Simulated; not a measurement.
# La3Y2F: from a guess to a relaxed structure, part 4 of 4

The task: take a trial cell of La3Y2F to zero force and stress.

DFT PBE, scalar-relativistic, plane waves, PAW.

### Step 5. Variant: ecutrho_ratio 12, occupations.method tetrahedron_uncorrected, width left out

input.yaml reads:

```yaml
crystal:
  lattice:
    - [3.51734399, 0.0, 0.0]
    - [0.0, 3.51734399, 0.0]
    - [0.0, 0.0, 14.6022209277]
  atoms:
    - { symbol: La, position: [0.5, 0.5, 0.1237933626] }
    - { symbol: La, position: [0.5, 0.5, 0.5] }
    - { symbol: La, position: [0.5, 0.5, 0.8762066374] }
    - { symbol: "Y", position: [0.0, 0.0, 0.3118533079] }
    - { symbol: "Y", position: [0.0, 0.0, 0.6881466921] }
    - { symbol: F, position: [0.0, 0.0, 0.0] }
basis:
  ecutwfc: 420
  ecutrho_ratio: 12
kpoints:
  mp_grid: { grid: [10, 10, 4] }
hamiltonian:
  xc: pbe
scf:
  occupations: { method: tetrahedron_uncorrected }
output:
  forces: true
  eigenvalues: true
  stress: true
```

Launch:

```
$ dft run input.yaml --threads 1 --pin off --max-ram 2560MiB --backend cpu --events-out ev --progress --plain --runs-dir out
```

Log:

```text
Warning: RAYON_NUM_THREADS=1 ignored (pool sized by the plan → 1); use --threads N
Engine: dft, x86_64-unknown-linux-gnu
Pseudopotentials: kind: paw
Pseudopotential: La, paw, valence charge 11, recommended cutoff 420 eV (normal), La.paw
Pseudopotential: Y, paw, valence charge 11, recommended cutoff 420 eV (normal), Y.paw
Pseudopotential: F, paw, valence charge 7, recommended cutoff 420 eV (normal), F.paw
Functional definition: PBE
  parameter kappa = 0.804
  parameter beta = 0.06672455060314922
  exchange = pbe_x(kappa = kappa, mu = beta*pi^2/3)
  correlation = pbe_c(beta = beta)
Crystal: 6 atoms, lattice volume = 180.654 Å³
Basis set: ecut = 420 eV, 3509 PW (Γ), exchange–correlation on 90×90×360 points (8 copies of the dense FFT grid, shifted against one another)
Bands: 38, of which v1, the nominal top of the filled ones, is band 31 counted from 1 (30 counted from 0)
Symmetry: 16 space group operations
Space group: P4/mmm (ITA 123), of the structure as read, at distance tolerance 5.7e-5 Å
k-points: 63 of 400
Non-local potential: La, projectors of the file, l = 0: 3, l = 1: 2, l = 2: 2, l = 3: 3
Non-local potential: Y, projectors of the file, l = 0: 3, l = 1: 2, l = 2: 2, l = 3: 1
Non-local potential: F, projectors of the file, l = 0: 2, l = 1: 2, l = 2: 1
PAW form: soft (Blöchl's): semilocal exchange-correlation on the pseudo side does not see the compensation charge
PAW one-centre angular grid: La, 590 points (default); XC on 64 Gauss nodes
PAW one-centre angular grid: Y, 590 points (default); XC on 64 Gauss nodes
PAW one-centre angular grid: F, 110 points (default); XC on 64 Gauss nodes
Initial density: superposition of atomic densities (neutral atoms: chi_scale 0, normalization atom), corrected by the library's trained network
Initial wavefunctions: pseudopotential atomic-orbital guess
Functional: x = pbe(κ = 0.804, μ = 0.2195149727645171), c = pbe(β = 0.06672455060314922)
SCF iter   1: F=—  HF=-27256.563059 eV  |F-HF|=—  |Δ(HF+E_count)|=         —  Δρ=4.17e-3  dr2=6.84e-2  ethr=1.77e-3  ⟨swp⟩=8.6  Hψ=11096  notcnv=0
preconditioner: auto → Kerker (q_TF=auto, 2.283 Å⁻¹)  [metal: no gap  n_scr=38 (ndim 8)  ℏωp=12.4 eV  f_vac=0.000]
SCF iter   2: F=—  HF=-27256.561015 eV  |F-HF|=—  |Δ(HF+E_count)|=   2.04e-3  Δρ=2.33e-3  dr2=3.01e-2  ethr=1.10e-4  ⟨swp⟩=3.4  Hψ=4666  notcnv=0  defer=98
SCF iter   3: F=—  HF=-27256.559344 eV  |F-HF|=—  |Δ(HF+E_count)|=   1.67e-3  Δρ=1.22e-3  dr2=1.04e-2  ethr=4.85e-5  ⟨swp⟩=2.6  Hψ=3722  notcnv=0  defer=98
SCF iter   4: F=—  HF=-27256.558657 eV  |F-HF|=—  |Δ(HF+E_count)|=   6.87e-4  Δρ=8.90e-4  dr2=9.79e-4  ethr=1.68e-5  ⟨swp⟩=3.3  Hψ=4024  notcnv=0  defer=98
SCF iter   5: F=—  HF=-27256.558476 eV  |F-HF|=—  |Δ(HF+E_count)|=   1.81e-4  Δρ=2.19e-4  dr2=3.29e-4  ethr=1.58e-6  ⟨swp⟩=3.0  Hψ=4617  notcnv=0  defer=98
SCF iter   6: F=—  HF=-27256.558467 eV  |F-HF|=—  |Δ(HF+E_count)|=   9.49e-6  Δρ=6.51e-5  dr2=3.04e-5  ethr=5.31e-7  ⟨swp⟩=2.7  Hψ=3485  notcnv=0  defer=98
SCF iter   7: F=—  HF=-27256.558463 eV  |F-HF|=—  |Δ(HF+E_count)|=   3.97e-6  Δρ=2.16e-5  dr2=1.26e-5  ethr=4.91e-8  ⟨swp⟩=3.8  Hψ=4287  notcnv=0  defer=98
SCF iter   8: F=—  HF=-27256.558462 eV  |F-HF|=—  |Δ(HF+E_count)|=   3.19e-7  Δρ=9.09e-6  dr2=4.92e-7  ethr=2.04e-8  ⟨swp⟩=3.5  Hψ=3216  notcnv=0  defer=98
SCF iter   9: F=-27256.558463 eV  HF=-27256.558463 eV  |F-HF|=5.80e-9  |Δ(HF+E_count)|=   6.11e-8  Δρ=2.57e-6  dr2=1.73e-8  ethr=1.61e-10  ⟨swp⟩=10.7  Hψ=10869  notcnv=0
SCF 1 converged in 9 iterations: F = -27256.558463 eV  dr2 = 1.73e-8
SCF converged after 9 iterations
Free energy (F): -27256.558463 eV
Harris-Foulkes:  -27256.558463 eV  (|F-HF|=5.80e-9)
Internal energy: -27256.556842 eV  (E = F + TS)
E sigma→0 (E₀):  -27256.558463 eV
Entropy (-TS):   -0.001621 eV (-0.270 meV/atom)
Fermi energy:    10.615117 eV
--- Per-component energies (eV) ---
  E_band       = -374.919277
  E_kinetic    = 1394.763599
  E_local      = -2882.730383  (includes V_loc(G=0)·N_el)
  E_nonlocal   = 458.449820
  E_hartree    = 978.932454
  E_xc         = -843.961580
  E_vxc        = -942.445596  (∫ρ·V_xc dr)
  E_paw        = -22098.707294  (= ΣΔE_a)
  E_vpaw       = -360.825376  (= ΣTr[D̂ρ^β])
  E_aug_tail   = -0.000011  (compensation charges beyond the density's cutoff)
  E_ewald      = -4263.303447
  E_smearing   = -0.001621  (= −TS)
  E_closure    = 0.000000  (closes the sum)
  Σ components = -27256.558463   (vs F -27256.558463, Δ=0.00e0)
--- Forces (eV/Å), atoms counted from 1 ---
  atom   1  La     0.00000000     0.00000000     0.01708622
  atom   2  La     0.00000000     0.00000000     0.00000000
  atom   3  La     0.00000000     0.00000000    -0.01708622
  atom   4  Y      0.00000000     0.00000000    -0.00131031
  atom   5  Y      0.00000000     0.00000000     0.00131031
  atom   6  F      0.00000000     0.00000000     0.00000000
  max |Σ_I F_I| component: 2.17e-19 eV/Å
--- Stress (GPa, compression-positive) ---
        0.121814       0.000000       0.000000
        0.000000       0.121814       0.000000
        0.000000       0.000000       0.041023
  P = ⅓ Tr σ = 0.0949 GPa (0.949 kbar)
--- Band table (eV; the first three rows and the last of 63) ---
  k-point 0: bands = ["-31.9034", "-31.9033", "-22.5304", "-22.4723", "-21.9853", "-13.7461", "-11.9104", "-11.9007", "-11.7492", "-11.7492", "-11.7487", "-11.7487", "-6.4362", "-6.0018", "-5.7348", "-5.6021", "-5.6021", "-5.5420", "-5.5420", "-5.0856", "-5.0856", "4.3813", "4.8130", "4.8130", "6.9030", "7.8161", "8.7794", "9.0388", "9.5593", "9.7500", "9.8805", "9.9977", "10.6825", "10.9805", "11.3783", "11.9087", "12.0512", "12.1108"]
  k-point 1: bands = ["-31.9034", "-31.9033", "-22.5304", "-22.4723", "-21.9853", "-13.7461", "-11.9105", "-11.9006", "-11.7492", "-11.7492", "-11.7487", "-11.7487", "-6.4367", "-6.0004", "-5.7358", "-5.6021", "-5.6021", "-5.5420", "-5.5420", "-5.0856", "-5.0856", "4.3808", "4.8129", "4.8129", "6.9511", "7.6948", "8.8358", "9.0864", "9.5837", "9.7140", "9.7784", "10.1021", "10.7881", "10.9036", "11.4507", "11.8332", "12.0491", "12.1155"]
  k-point 2: bands = ["-31.9034", "-31.9033", "-22.5304", "-22.4723", "-21.9853", "-13.7461", "-11.9106", "-11.9004", "-11.7492", "-11.7492", "-11.7487", "-11.7487", "-6.4372", "-5.9990", "-5.7367", "-5.6021", "-5.6021", "-5.5420", "-5.5420", "-5.0856", "-5.0856", "4.3803", "4.8129", "4.8129", "7.0129", "7.5718", "8.8756", "9.1367", "9.6372", "9.6841", "9.6852", "10.1740", "10.8343", "10.9076", "11.5149", "11.7794", "12.0029", "12.1913"]
  k-point 62: bands = ["-31.8483", "-31.8483", "-22.2668", "-22.2167", "-21.7231", "-13.6659", "-12.0660", "-12.0660", "-12.0644", "-12.0644", "-11.8182", "-11.8166", "-6.6610", "-6.6610", "-6.5705", "-6.5705", "-6.1918", "-6.1434", "-6.1434", "-5.7136", "-5.4182", "4.1887", "4.1887", "4.3773", "8.6813", "9.1941", "9.3451", "9.6431", "9.7385", "9.7385", "10.0152", "10.5104", "10.5104", "11.0084", "11.0084", "11.8670", "11.9195", "12.0343"]
```

Wall time 18 s (1 thread of Intel Xeon 6975P-C (Granite Rapids), shared host); peak memory 0.98 GiB.

```tsv
run	ending	energy change	pressure (GPa)	gap (eV)	force (eV/Å)	cycles	time
step 4	converged	0	0.0	0.00	0.01	-	70 s
variant	converged	+10.1 meV/atom (σ→0)	0.1	0.00	0.02	9	18 s
```

Changing the numerical grids and smearing moves the energy by +10.1 meV/atom (σ→0 values).

### Step 6. Summary of results

What follows sums up all 4 parts. Changes of volume or cell count from the first structure of part 1.

```
                                                              quantity                                                                       value
                                symmetry at the end (tolerance 0.05 Å)                                                space group P4/mmm (No. 123)
                                                     conventional cell  a = 3.517 Å, b = 3.517 Å, c = 14.602 Å, α = 90.00°, β = 90.00°, γ = 90.00°
                                                                volume                                                               30.11 Å³/atom
energy over the elements (uncorrected; H, N, O, F and Cl as molecules)                                                               -0.57 eV/atom
                                                       gap on the mesh                                                                none (metal)
```

What this shows: The space group P4/mmm (No. 123) is kept, and the volume per atom grows by 27.0 % from the first guess. A negative formation energy is needed for stability but isn't enough; other structures and compounds were not set against it here. No finished test with a distortion of lower symmetry is shown, so the end may be a saddle point. The runs treat La without spin-orbit coupling.
